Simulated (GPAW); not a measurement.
# In3As: relaxation of cell and atoms with PBEsol

The system is In3As.

```
CELL_PARAMETERS angstrom
4.67168 0.00000 0.00000
0.00000 4.67168 0.00000
0.00000 0.00000 4.67168
ATOMIC_POSITIONS crystal
In 0.50000 0.50000 0.00000
In 0.50000 0.00000 0.50000
In 0.00000 0.50000 0.50000
As 0.00000 0.00000 0.00000
```

The cell comes from a database or a generator and needn't be the stable form of this composition.

```
Program             : GPAW 26.7.0
Task                : relaxation of cell and atoms
Functional          : PBEsol
Potentials or basis : PAW data sets generated in the run's folder for this functional
Cutoff              : 600 eV
Basis               : pw
k mesh              : 6 × 6 × 6
Occupations         : fermi-dirac, width 0.05 eV
Spin                : no spin polarisation
Target pressure     : 30 GPa
Maxiter             : 150
Optimizer           : BFGS
Fmax                : 0.02 eV/Å
Max steps           : 60
Target pressure     : 30 GPa
Convergence         : density=1e-05 forces=0.0001
```

| Quantity | Value |
| --- | --- |
| Relaxed volume | 18.01 Å³/atom |
| Relaxed cell | a = 4.161 Å, b = 4.161 Å, c = 4.161 Å, α = 90.00°, β = 90.00°, γ = 90.00° |
| Space group after relaxing (to 0.05 Å) | Pm-3m (No. 221) |
| Energy change on relaxing (the enthalpy is what falls) | +402.5 meV/atom |
| Ionic steps | 5 |
| Pressure after relaxing | 29.8 GPa |
| Band gap on the k mesh | none (metal or under the smearing width) |

Step by step:
| step | energy change (eV) | largest force (eV/Å) | pressure (GPa) | volume (Å³) |
| --- | --- | --- | --- | --- |
| 1 | 0.0000 | 0.0000 | -2.67 | 101.96 |
| 2 | -0.0500 | 0.0000 | -0.27 | 96.44 |
| 3 | 0.3100 | 0.0000 | 10.35 | 83.00 |
| 4 | 1.7268 | 0.0000 | 31.37 | 71.44 |
| 5 | 1.6099 | 0.0000 | 29.83 | 72.05 |

Final structure:
```
In As
1.0
     4.16117    0.00000    0.00000
     0.00000    4.16117    0.00000
     0.00000    0.00000    4.16117
In As
3 1
Direct
  0.50000 0.50000 0.00000
  0.50000 0.00000 0.50000
  0.00000 0.50000 0.50000
  0.00000 0.00000 0.00000
```

Levels at points of the mesh, in eV from the Fermi level:
```
           k point  band 20  band 21  band 22  band 23  band 24  band 25
(0.00, 0.00, 0.00)    -4.83    -1.71    -1.71     2.10     2.10     2.10
(0.50, 0.00, 0.00)    -2.80    -1.02    -1.02    -0.43    -0.25     0.56
(0.50, 0.50, 0.00)    -1.49    -0.93     0.96     0.96     1.49     1.49
(0.50, 0.50, 0.50)    -5.47    -4.84    -4.84    -4.84     6.17     6.17
```

Run time: 2.6 min on 1 thread of Arm Neoverse V2, with other jobs on the host, peak memory 0.28 GiB.

Caveat: the real-space grid changes only in steps as the cell moves; the volume moved by over 15 % at a fixed basis, so the end points are rough.
